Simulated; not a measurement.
# ZrHO₂ (doublet): from a generated start to a stationary point

Where does this start of ZrHO₂ (doublet) end when it is relaxed?

Computed with an electronic-structure code, Gaussian basis. Level: UKS PBE0/def2-TZVP.

### Step 1. Where the work starts

4 atoms, charge 0, spin multiplicity 2.

Atoms are counted from 1 here; the program's logs count them from 0.

Bond lengths: Zr1–O2 1.798 Å, Zr1–O3 1.798 Å, Zr1–H4 1.769 Å. Angles: O2–Zr1–O3 119.7°, O2–Zr1–H4 120.2°, O3–Zr1–H4 120.2°.

As a file:

```xyz
4
HO2Zr
Zr   -0.10798   -0.18950   -0.00839
O     1.68911   -0.17501    0.03059
O    -1.01151    1.36419    0.02204
H    -0.98315   -1.72541   -0.07636
```

The start was built by rule and, where that kept it together, relaxed with GFN2-xTB. Sticks and bond lists go by distance. No spin-orbit coupling is included. Elements past krypton take def2 core potentials. 

### Step 2. Relaxation

Input file in.yaml:

```yaml
crystal:
  periodic: [false, false, false]
  atoms:
    - {symbol: Zr, position_ang: [-0.107978, -0.189500, -0.008387]}
    - {symbol: O, position_ang: [1.689109, -0.175014, 0.030585]}
    - {symbol: O, position_ang: [-1.011515, 1.364187, 0.022044]}
    - {symbol: H, position_ang: [-0.983145, -1.725412, -0.076360]}
basis:
  gaussian: {orbitals: def2-TZVP}
magnetization: {spin_polarized: true, initial_magnetization: 1}
hamiltonian: {xc: pbe0}
relax: {f_tol: 0.004, max_steps: 80}
```

Started as:

```
$ dft run in.yaml --threads 1 --pin off --events-out ev --progress --plain --max-ram 2176MiB
```

The log of the run:

```text
Functional definition: PBE0
  name "PBE0"
  cite "Adamo & Barone, J. Chem. Phys. 110, 6158 (1999) doi:10.1063/1.478522"
  cite "Perdew, Burke & Ernzerhof, Phys. Rev. Lett. 77, 3865 (1996) doi:10.1103/PhysRevLett.77.3865"
  parent pbe
  parameter a = 0.25
  parameter kappa = 0.804
  parameter beta = 0.06672455060314922
  exchange = (1 - a)*pbe_x(kappa = kappa, mu = beta*pi^2/3) + a*exact_x
  correlation = pbe_c(beta = beta)
745 factors; their error is unknown
mean field evaluation 1: about -5365.7596 eV, gradient 7.3e1 eV
mean field evaluation 2: about -5038.1451 eV, gradient 2.3e2 eV
mean field evaluation 4: about -5385.9575 eV, gradient 1.1e1 eV
mean field evaluation 8: about -5386.6560 eV, gradient 1.3e-1 eV
mean field evaluation 16: about -5386.6885 eV, gradient 3.6e-3 eV
mean field evaluation 32: about -5386.8983 eV, gradient 9.0e-2 eV
mean field -5386.90080229 eV, -197.9649531115 hartree, gradient 6.6e-8 eV, S^2 0.780218; 4 other end points of the search recorded, 0 dependent functions left out
the calculation of the forces begins
reference -5386.90085324 eV, -197.9649549841 hartree; 15, 14 occupied and 93, 94 virtual orbitals, 745 factors
relax step   1: F+E_penalty+E_count = -5386.90080229 eV  Δ(F+E_penalty+E_count) = +0.000e0 eV  max|allowed force component| = 1.620e0 eV/Å  Δτ_max = 0.0000 Å  (228 SCF iters, accepted)
these checks for a lower state are left out or cut short: starts, cluster_reference, orbital_swaps, neighbouring_geometries, increment
745 factors; their error is unknown
mean field evaluation 64: about -5386.9850 eV, gradient 4.3e-5 eV
mean field -5386.98499702 eV, -197.9680472108 hartree, gradient 9.1e-6 eV, S^2 0.782769; 0 other end points of the search recorded, 0 dependent functions left out
the calculation of the forces begins
reference -5386.98504765 eV, -197.9680490716 hartree; 15, 14 occupied and 93, 94 virtual orbitals, 745 factors
relax step   2: F+E_penalty+E_count = -5386.98499702 eV  Δ(F+E_penalty+E_count) = -8.419e-2 eV  max|allowed force component| = 8.750e-1 eV/Å  Δτ_max = 0.1856 Å  (64 SCF iters, accepted)
these checks for a lower state are left out or cut short: starts, cluster_reference, orbital_swaps, neighbouring_geometries, increment
745 factors; their error is unknown
mean field -5387.04831842 eV, -197.9703742295 hartree, gradient 2.4e-6 eV, S^2 0.781872; 0 other end points of the search recorded, 0 dependent functions left out
the calculation of the forces begins
reference -5387.04836940 eV, -197.9703761028 hartree; 15, 14 occupied and 93, 94 virtual orbitals, 745 factors
relax step   3: F+E_penalty+E_count = -5387.04831842 eV  Δ(F+E_penalty+E_count) = -6.332e-2 eV  max|allowed force component| = 3.793e-1 eV/Å  Δτ_max = 0.1207 Å  (61 SCF iters, accepted)
[... from here on, the SCF cycles and remarks between the steps are left out ...]
relax step   4: F+E_penalty+E_count = -5387.05756003 eV  Δ(F+E_penalty+E_count) = -9.242e-3 eV  max|allowed force component| = 6.217e-2 eV/Å  Δτ_max = 0.0241 Å  (66 SCF iters, accepted)
relax step   5: F+E_penalty+E_count = -5387.05788660 eV  Δ(F+E_penalty+E_count) = -3.266e-4 eV  max|allowed force component| = 8.366e-3 eV/Å  Δτ_max = 0.0072 Å  (60 SCF iters, accepted)
relax step   6: F+E_penalty+E_count = -5387.05792144 eV  Δ(F+E_penalty+E_count) = -3.484e-5 eV  max|allowed force component| = 1.844e-2 eV/Å  Δτ_max = 0.0040 Å  (61 SCF iters, accepted)
relax step   7: F+E_penalty+E_count = -5387.05793143 eV  Δ(F+E_penalty+E_count) = -9.985e-6 eV  max|allowed force component| = 3.094e-3 eV/Å  Δτ_max = 0.0004 Å  (54 SCF iters, accepted)
relax step   8: F+E_penalty+E_count = -5387.05989554 eV  Δ(F+E_penalty+E_count) = -1.964e-3 eV  max|allowed force component| = 8.422e-2 eV/Å  Δτ_max = 0.0346 Å  (61 SCF iters, accepted)
relax step   9: F+E_penalty+E_count = -5387.12162961 eV  Δ(F+E_penalty+E_count) = -6.173e-2 eV  max|allowed force component| = 5.730e-1 eV/Å  Δτ_max = 0.2000 Å  (65 SCF iters, accepted)
relax step  10: F+E_penalty+E_count = -5387.20570514 eV  Δ(F+E_penalty+E_count) = -8.408e-2 eV  max|allowed force component| = 3.249e-1 eV/Å  Δτ_max = 0.1495 Å  (70 SCF iters, accepted)
relax step  11: F+E_penalty+E_count = -5387.24103366 eV  Δ(F+E_penalty+E_count) = -3.533e-2 eV  max|allowed force component| = 1.592e-1 eV/Å  Δτ_max = 0.0795 Å  (84 SCF iters, accepted)
relax step  12: F+E_penalty+E_count = -5387.25004463 eV  Δ(F+E_penalty+E_count) = -9.011e-3 eV  max|allowed force component| = 6.177e-1 eV/Å  Δτ_max = 0.1297 Å  (57 SCF iters, accepted)
relax step  13: F+E_penalty+E_count = -5387.26246659 eV  Δ(F+E_penalty+E_count) = -1.242e-2 eV  max|allowed force component| = 1.325e-2 eV/Å  Δτ_max = 0.0275 Å  (53 SCF iters, accepted)
relax step  14: F+E_penalty+E_count = -5387.26246758 eV  Δ(F+E_penalty+E_count) = -9.918e-7 eV  max|allowed force component| = 1.309e-2 eV/Å  Δτ_max = 0.0003 Å  (41 SCF iters, accepted)
relax step  15: F+E_penalty+E_count = -5387.26252867 eV  Δ(F+E_penalty+E_count) = -6.109e-5 eV  max|allowed force component| = 1.324e-2 eV/Å  Δτ_max = 0.0054 Å  (51 SCF iters, accepted)
relax step  16: F+E_penalty+E_count = -5387.26253566 eV  Δ(F+E_penalty+E_count) = -6.996e-6 eV  max|allowed force component| = 5.504e-3 eV/Å  Δτ_max = 0.0036 Å  (44 SCF iters, accepted)
relax step  17: F+E_penalty+E_count = -5387.26253663 eV  Δ(F+E_penalty+E_count) = -9.670e-7 eV  max|allowed force component| = 4.275e-3 eV/Å  Δτ_max = 0.0008 Å  (41 SCF iters, accepted)
relax step  18: F+E_penalty+E_count = -5387.26253754 eV  Δ(F+E_penalty+E_count) = -9.118e-7 eV  max|allowed force component| = 6.123e-3 eV/Å  Δτ_max = 0.0002 Å  (39 SCF iters, accepted)
relax step  19: F+E_penalty+E_count = -5387.26273990 eV  Δ(F+E_penalty+E_count) = -2.024e-4 eV  max|allowed force component| = 3.845e-1 eV/Å  Δτ_max = 0.0492 Å  (58 SCF iters, accepted)
relax step  20: F+E_penalty+E_count = -5387.27779186 eV  Δ(F+E_penalty+E_count) = -1.505e-2 eV  max|allowed force component| = 6.351e-1 eV/Å  Δτ_max = 0.0873 Å  (67 SCF iters, accepted)
relax step  21: F+E_penalty+E_count = -5386.96512735 eV  Δ(F+E_penalty+E_count) = +3.127e-1 eV  max|allowed force component| = 4.615e0 eV/Å  Δτ_max = 0.1952 Å  (71 SCF iters, rejected (line search))
relax step  22: F+E_penalty+E_count = -5387.29519064 eV  Δ(F+E_penalty+E_count) = -1.740e-2 eV  max|allowed force component| = 6.044e-1 eV/Å  Δτ_max = 0.0257 Å  (58 SCF iters, accepted)
relax step  23: F+E_penalty+E_count = -5387.26328470 eV  Δ(F+E_penalty+E_count) = +3.191e-2 eV  max|allowed force component| = 1.338e0 eV/Å  Δτ_max = 0.0972 Å  (69 SCF iters, rejected (line search))
relax step  24: F+E_penalty+E_count = -5387.31095219 eV  Δ(F+E_penalty+E_count) = -1.576e-2 eV  max|allowed force component| = 2.200e-1 eV/Å  Δτ_max = 0.0486 Å  (80 SCF iters, accepted)
relax step  25: F+E_penalty+E_count = -5387.31290926 eV  Δ(F+E_penalty+E_count) = -1.957e-3 eV  max|allowed force component| = 1.341e-1 eV/Å  Δτ_max = 0.0193 Å  (64 SCF iters, accepted)
relax step  26: F+E_penalty+E_count = -5387.31323841 eV  Δ(F+E_penalty+E_count) = -3.292e-4 eV  max|allowed force component| = 3.381e-2 eV/Å  Δτ_max = 0.0043 Å  (71 SCF iters, accepted)
relax step  27: F+E_penalty+E_count = -5387.31326317 eV  Δ(F+E_penalty+E_count) = -2.476e-5 eV  max|allowed force component| = 8.663e-3 eV/Å  Δτ_max = 0.0019 Å  (59 SCF iters, accepted)
relax step  28: F+E_penalty+E_count = -5387.31321546 eV  Δ(F+E_penalty+E_count) = +4.771e-5 eV  max|allowed force component| = 3.617e-2 eV/Å  Δτ_max = 0.0021 Å  (66 SCF iters, rejected (line search))
these checks for a lower state are left out or cut short: starts, cluster_reference, orbital_swaps, neighbouring_geometries, increment
745 factors; their error is unknown
mean field -5387.31327204 eV, -197.9801110955 hartree, gradient 1.5e-5 eV, S^2 0.765872; 0 other end points of the search recorded, 0 dependent functions left out
the calculation of the forces begins
reference -5387.31332319 eV, -197.9801129752 hartree; 15, 14 occupied and 93, 94 virtual orbitals, 745 factors
relax step  29: F+E_penalty+E_count = -5387.31327204 eV  Δ(F+E_penalty+E_count) = -8.875e-6 eV  max|allowed force component| = 2.910e-3 eV/Å  Δτ_max = 0.0010 Å  (57 SCF iters, accepted)
745 factors; their error is unknown
mean field evaluation 352: about -5387.3131 eV, gradient 2.8e-2 eV
mean field -5387.31327204 eV, -197.9801110955 hartree, gradient 1.5e-5 eV, S^2 0.765872; 5 other end points of the search recorded, 0 dependent functions left out
the calculation of the forces begins
reference -5387.31332319 eV, -197.9801129752 hartree; 15, 14 occupied and 93, 94 virtual orbitals, 745 factors
Total energy: -5387.31332319 eV, -197.9801129752 hartree
Atom 0 at    -0.145280    -0.169512     0.494676 Å, force    -0.000067    -0.001266     0.000259 eV/Å
Atom 1 at     1.669174    -0.092039    -0.180938 Å, force     0.001020    -0.001238    -0.000081 eV/Å
Atom 2 at    -0.916954     1.239095    -0.180911 Å, force    -0.001930     0.002910    -0.000383 eV/Å
Atom 3 at    -1.020469    -1.703282    -0.164945 Å, force     0.000977    -0.000407     0.000205 eV/Å
Dipole moment:     0.038882    -0.227586     1.145136 e Å
```

Run time: 2.3 min. Hardware: 1 thread of Intel Xeon 6975P-C, shared host; peak memory 0.31 GiB.

Relaxation path: (the energy doesn't fall at every step)

| step | energy from step 1 (eV) | largest force component (eV/Å) |
| --- | --- | --- |
| 1 | 0.0000 | 1.6198 |
| 2 | -0.0842 | 0.8750 |
| 3 | -0.1475 | 0.3793 |
| 4 | -0.1568 | 0.0622 |
| 5 | -0.1571 | 0.0084 |
| 6 | -0.1571 | 0.0184 |
| 7 | -0.1571 | 0.0031 |
| 8 | -0.1591 | 0.0842 |
| 9 | -0.2208 | 0.5730 |
| 10 | -0.3049 | 0.3249 |
| 11 | -0.3402 | 0.1592 |
| 12 | -0.3492 | 0.6177 |
| 13 | -0.3617 | 0.0133 |
| 14 | -0.3617 | 0.0131 |
| 15 | -0.3617 | 0.0132 |
| 16 | -0.3617 | 0.0055 |
| 17 | -0.3617 | 0.0043 |
| 18 | -0.3617 | 0.0061 |
| 19 | -0.3619 | 0.3845 |
| 20 | -0.3770 | 0.6351 |
| 21 | -0.0643 | 4.6150 |
| 22 | -0.3944 | 0.6044 |
| 23 | -0.3625 | 1.3375 |
| 24 | -0.4101 | 0.2200 |
| 25 | -0.4121 | 0.1341 |
| 26 | -0.4124 | 0.0338 |
| 27 | -0.4125 | 0.0087 |
| 28 | -0.4124 | 0.0362 |
| 29 | -0.4125 | 0.0029 |

The force was under the threshold of 0.004 eV/Å already at step 7, but the program went on to step 29.

Bonds that changed most:

| bond | before (Å) | after (Å) | change (Å) |
| --- | --- | --- | --- |
| Zr1–O2 | 1.798 | 1.938 | +0.140 |
| Zr1–H4 | 1.769 | 1.885 | +0.116 |
| Zr1–O3 | 1.798 | 1.742 | -0.055 |

Mulliken charges at the end point, from the report:

| atom | value (e) |
| --- | --- |
| Zr1 | 1.14 |
| O2 | -0.42 |
| O3 | -0.54 |
| H4 | -0.18 |

At the end: Bond lengths: Zr1–O2 1.938 Å, Zr1–O3 1.742 Å, Zr1–H4 1.885 Å. Angles: O2–Zr1–O3 104.3°, O2–Zr1–H4 110.2°, O3–Zr1–H4 108.4°.

### Step 3. Results

| quantity | value |
| --- | --- |
| steps | 29 |
| energy gained | 0.412 eV |
| shift from the start (rms) | 0.305 Å |
| total energy | -5387.3133 eV |
| dipole moment | 5.61 D |
| ⟨S²⟩ | 0.766 |

What this shows: The bonds of the start are those of the end. Zr1–O2 went from 1.798 to 1.938 Å. No vibrations were run, so this is a stationary point, not a proven minimum, and this spin need not be the ground state's.
